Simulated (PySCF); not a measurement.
# U-wB97X-V/STO-6G run of GeH3 (SMILES [GeH3])

What is the energy change on altering one bond length of GeH3 at U-wB97X-V/STO-6G? 

The calculation is run with PySCF 2.14.0.

12 further runs of the same task are left out: 2 that didn't finish, 10 set aside as unsound or not needed.

## 1. The molecule

The species is GeH3 (4 atoms), meant as a doublet with charge 0. As SMILES, `[GeH3]`. Geometry: relaxed at PBE0-D4/def2-TZVP.

Bond lengths: Ge1–H2 1.539 Å, Ge1–H3 1.539 Å, Ge1–H4 1.539 Å. Angles: H2–Ge1–H3 111.1°, H2–Ge1–H4 111.1°, H3–Ge1–H4 111.1°.

## 2. The energy at U-wB97X-V/STO-6G

run.py reads:

```python
from pyscf import gto, dft

mol = gto.Mole()
mol.atom = [
    ('Ge', (0.214600, -0.125900, -0.249400)),
    ('H', (1.055000, 0.109600, 1.018300)),
    ('H', (-0.882800, -1.175900, -0.000100)),
    ('H', (-0.386800, 1.192200, -0.768800)),
]
mol.max_memory = 1860
mol.basis = 'sto-6g'
mol.verbose = 4
mol.spin = 1
mol.build()

mf = dft.UKS(mol, xc='wb97x-v')
mf.nlcgrids.level = 1
mf.conv_tol = 1e-10
mf.grids.level = 5
mf.kernel()
if not mf.converged:
    mf = mf.newton().run(mf.mo_coeff, mf.mo_occ)

etot = mf.e_tot
print('Final energy', etot)
```

The run is started by

```
$ OMP_NUM_THREADS=1 python run.py
```

The log of the run:

```text
PySCF version 2.14.0

[INPUT] num. atoms = 4
[INPUT] num. electrons = 35
[INPUT] charge = 0
[INPUT] spin (= nelec alpha-beta = 2S) = 1
[INPUT] symmetry False subgroup None
[INPUT] Mole.unit = angstrom
[INPUT] Symbol           X                Y                Z      unit          X                Y                Z       unit  Magmom
[INPUT]  1 Ge     0.214600000000  -0.125900000000  -0.249400000000 AA    0.405535226332  -0.237916519083  -0.471297695467 Bohr   0.0
[INPUT]  2 H      1.055000000000   0.109600000000   1.018300000000 AA    1.993661061416   0.207113983252   1.924308112645 Bohr   0.0
[INPUT]  3 H     -0.882800000000  -1.175900000000  -0.000100000000 AA   -1.668250222766  -2.222128949876  -0.000188972612 Bohr   0.0
[INPUT]  4 H     -0.386800000000   1.192200000000  -0.768800000000 AA   -0.730946064982   2.252931485706  -1.452821444566 Bohr   0.0

nuclear repulsion = 33.6320928610683
number of shells = 11
number of NR pGTOs = 126
number of NR cGTOs = 21
basis = sto-6g
ecp = {}

******** <class 'pyscf.dft.uks.UKS'> ********
method = UKS
initial guess = minao
damping factor = 0
level_shift factor = 0
DIIS = <class 'pyscf.scf.diis.CDIIS'>
diis_start_cycle = 1
diis_space = 8
diis_damp = 0
SCF conv_tol = 1e-10
SCF conv_tol_grad = None
SCF max_cycles = 50
direct_scf = True
direct_scf_tol = 1e-13
number electrons alpha = 18  beta = 17
XC library pyscf.dft.libxc version 7.0.0
    S. Lehtola, C. Steigemann, M. J.T. Oliveira, and M. A.L. Marques.,  SoftwareX 7, 1–5 (2018)
XC functionals = wb97x-v
    N. Mardirossian and M. Head-Gordon.,  Phys. Chem. Chem. Phys. 16, 9904-9924 (2014)
radial grids:
    Treutler-Ahlrichs [JCP 102, 346 (1995); DOI:10.1063/1.469408] (M4) radial grids

becke partition: Becke, JCP 88, 2547 (1988); DOI:10.1063/1.454033
pruning grids: <function nwchem_prune>
grids dens level: 5
symmetrized grids: False
atomic radii adjust function: <function treutler_atomic_radii_adjust>
** Following is NLC and NLC Grids **
NLC functional = wb97x-v
radial grids:
    Treutler-Ahlrichs [JCP 102, 346 (1995); DOI:10.1063/1.469408] (M4) radial grids

becke partition: Becke, JCP 88, 2547 (1988); DOI:10.1063/1.454033
pruning grids: <function nwchem_prune>
grids dens level: 1
symmetrized grids: False
atomic radii adjust function: <function treutler_atomic_radii_adjust>
small_rho_cutoff = 0
Set gradient conv threshold to 1e-05
tot grids = 115360
tot grids = 14832
init E= -2064.99485949086
[... the frontier-level lines of each cycle are left out ...]


cycle= 1 E= -2067.15890226862  delta_E= -2.16  |g|= 0.257  |ddm|= 1.51
cycle= 2 E= -2067.2108687387  delta_E= -0.052  |g|= 0.0666  |ddm|= 0.61
cycle= 3 E= -2067.21357337044  delta_E= -0.0027  |g|= 0.00884  |ddm|= 0.0992
cycle= 4 E= -2067.21378139489  delta_E= -0.000208  |g|= 0.00358  |ddm|= 0.0402
cycle= 5 E= -2067.21381775432  delta_E= -3.64e-05  |g|= 0.00216  |ddm|= 0.0118
cycle= 6 E= -2067.21386439613  delta_E= -4.66e-05  |g|= 0.000951  |ddm|= 0.0246
cycle= 7 E= -2067.21387324438  delta_E= -8.85e-06  |g|= 0.000384  |ddm|= 0.0116
cycle= 8 E= -2067.21387455814  delta_E= -1.31e-06  |g|= 5.08e-05  |ddm|= 0.00626
cycle= 9 E= -2067.21387456356  delta_E= -5.42e-09  |g|= 6.84e-06  |ddm|= 0.000248
cycle= 10 E= -2067.21387456368  delta_E= -1.16e-10  |g|= 1.09e-06  |ddm|= 4.18e-05
cycle= 11 E= -2067.21387456368  delta_E= -6.37e-12  |g|= 1.63e-07  |ddm|= 8.23e-06
Extra cycle  E= -2067.21387456368  delta_E=    0  |g|= 7.68e-08  |ddm|= 5.1e-07
converged SCF energy = -2067.21387456368  <S^2> = 0.75086951  2S+1 = 2.0008693
Final energy -2067.213874563682
```

Wall time 16 s (1 thread of Arm Neoverse V2, shared host); peak memory 0.2 GiB.

## 3. The distorted shape, same level

run.py reads:

```python
from pyscf import gto, dft

mol = gto.M(
    atom='''
Ge       0.046524      -0.172999      -0.502934
H        1.055000       0.109600       1.018300
H       -1.050876      -1.222999      -0.253634
H       -0.554876       1.145101      -1.022334
''',
    basis='sto-6g',
    max_memory=1860,
    spin=1,
    charge=0,
    verbose=4,
)

ks = dft.UKS(mol)
ks.xc = 'wb97x-v'
ks.conv_tol = 1e-10
ks.grids.level = 5
ks.nlcgrids.level = 1
ks.kernel()
if not ks.converged:
    ks = ks.newton().run(ks.mo_coeff, ks.mo_occ)

e_final = ks.e_tot
print(f'total energy: {e_final:.8f} hartree')
```

The run is started by

```
$ OMP_NUM_THREADS=1 python run.py
```

The log of the run:

```text
PySCF version 2.14.0

[INPUT] num. atoms = 4
[INPUT] num. electrons = 35
[INPUT] charge = 0
[INPUT] spin (= nelec alpha-beta = 2S) = 1
[INPUT] symmetry False subgroup None
[INPUT] Mole.unit = angstrom
[INPUT] Symbol           X                Y                Z      unit          X                Y                Z       unit  Magmom
[INPUT]  1 Ge     0.046524000000  -0.172999000000  -0.502934000000 AA    0.087917618219  -0.326920729824  -0.950407518732 Bohr   0.0
[INPUT]  2 H      1.055000000000   0.109600000000   1.018300000000 AA    1.993661061416   0.207113983252   1.924308112645 Bohr   0.0
[INPUT]  3 H     -1.050876000000  -1.222999000000  -0.253634000000 AA   -1.985867830878  -2.311133160617  -0.479298795878 Bohr   0.0
[INPUT]  4 H     -0.554876000000   1.145101000000  -1.022334000000 AA   -1.048563673094   2.163927274966  -1.931931267831 Bohr   0.0

nuclear repulsion = 31.7597631386759
number of shells = 11
number of NR pGTOs = 126
number of NR cGTOs = 21
basis = sto-6g
ecp = {}

******** <class 'pyscf.dft.uks.UKS'> ********
method = UKS
initial guess = minao
damping factor = 0
level_shift factor = 0
DIIS = <class 'pyscf.scf.diis.CDIIS'>
diis_start_cycle = 1
diis_space = 8
diis_damp = 0
SCF conv_tol = 1e-10
SCF conv_tol_grad = None
SCF max_cycles = 50
direct_scf = True
direct_scf_tol = 1e-13
number electrons alpha = 18  beta = 17
XC library pyscf.dft.libxc version 7.0.0
    S. Lehtola, C. Steigemann, M. J.T. Oliveira, and M. A.L. Marques.,  SoftwareX 7, 1–5 (2018)
XC functionals = wb97x-v
    N. Mardirossian and M. Head-Gordon.,  Phys. Chem. Chem. Phys. 16, 9904-9924 (2014)
radial grids:
    Treutler-Ahlrichs [JCP 102, 346 (1995); DOI:10.1063/1.469408] (M4) radial grids

becke partition: Becke, JCP 88, 2547 (1988); DOI:10.1063/1.454033
pruning grids: <function nwchem_prune>
grids dens level: 5
symmetrized grids: False
atomic radii adjust function: <function treutler_atomic_radii_adjust>
** Following is NLC and NLC Grids **
NLC functional = wb97x-v
radial grids:
    Treutler-Ahlrichs [JCP 102, 346 (1995); DOI:10.1063/1.469408] (M4) radial grids

becke partition: Becke, JCP 88, 2547 (1988); DOI:10.1063/1.454033
pruning grids: <function nwchem_prune>
grids dens level: 1
symmetrized grids: False
atomic radii adjust function: <function treutler_atomic_radii_adjust>
small_rho_cutoff = 0
Set gradient conv threshold to 1e-05
tot grids = 115360
tot grids = 14832
init E= -2064.87461199023
[... the frontier-level lines of each cycle are left out ...]


cycle= 1 E= -2067.10887265193  delta_E= -2.23  |g|= 0.266  |ddm|= 1.49
cycle= 2 E= -2067.16627862563  delta_E= -0.0574  |g|= 0.0753  |ddm|= 0.641
cycle= 3 E= -2067.17058420813  delta_E= -0.00431  |g|= 0.0101  |ddm|= 0.126
cycle= 4 E= -2067.17091550667  delta_E= -0.000331  |g|= 0.00504  |ddm|= 0.0459
cycle= 5 E= -2067.17101405203  delta_E= -9.85e-05  |g|= 0.00322  |ddm|= 0.0204
cycle= 6 E= -2067.17113939072  delta_E= -0.000125  |g|= 0.00143  |ddm|= 0.0451
cycle= 7 E= -2067.17115789873  delta_E= -1.85e-05  |g|= 0.000589  |ddm|= 0.0175
cycle= 8 E= -2067.17116110211  delta_E= -3.2e-06  |g|= 0.000204  |ddm|= 0.00883
cycle= 9 E= -2067.17116136228  delta_E= -2.6e-07  |g|= 0.000133  |ddm|= 0.0013
cycle= 10 E= -2067.17116155285  delta_E= -1.91e-07  |g|= 7.76e-05  |ddm|= 0.00152
cycle= 11 E= -2067.17116163228  delta_E= -7.94e-08  |g|= 4.61e-05  |ddm|= 0.0011
cycle= 12 E= -2067.17116166156  delta_E= -2.93e-08  |g|= 1.57e-05  |ddm|= 0.000927
cycle= 13 E= -2067.17116166345  delta_E= -1.9e-09  |g|= 8.01e-06  |ddm|= 0.000211
cycle= 14 E= -2067.17116166369  delta_E= -2.36e-10  |g|= 1.71e-06  |ddm|= 7.42e-05
cycle= 15 E= -2067.1711616637  delta_E= -1.23e-11  |g|= 1.05e-06  |ddm|= 1.19e-05
Extra cycle  E= -2067.17116166371  delta_E= -4.09e-12  |g|= 8.86e-07  |ddm|= 4.22e-06
converged SCF energy = -2067.17116166371  <S^2> = 0.75064976  2S+1 = 2.0006497
total energy: -2067.17116166 hartree
```

It took 20 s on 1 thread of Arm Neoverse V2, shared host; peak memory 0.2 GiB.

## 4. Summary of results

At U-wB97X-V/STO-6G:

| quantity | value |
| --- | --- |
| first shape: total energy | -2067.21387 Eh |
| first shape: dipole moment | 0.17 D |
| first shape: HOMO energy (highest over α and β) | -6.12 eV |
| first shape: LUMO energy (lowest over α and β) | 2.66 eV |
| first shape: ⟨S²⟩ | 0.751 |
| distorted shape: total energy | -2067.17116 Eh |
| distorted shape: dipole moment | 0.24 D |
| distorted shape: HOMO energy (highest over α and β) | -6.05 eV |
| distorted shape: LUMO energy (lowest over α and β) | 2.63 eV |
| distorted shape: ⟨S²⟩ | 0.751 |
| energy change with the Ge1–H2 bond stretched from 1.539 to 1.847 Å | 1.162 eV |

**Reading.** With the Ge1–H2 bond stretched from 1.539 to 1.847 Å the energy rises by 1.16 eV (112 kJ/mol). The first shape isn't relaxed at this level, so the change isn't measured from a minimum. The minimal basis adds a large error of its own. Mulliken charges (first shape) run from -0.10 on H2 to +0.30 on Ge1. Mulliken charges (distorted shape) run from -0.10 on H3 to +0.30 on Ge1; they depend strongly on the basis.
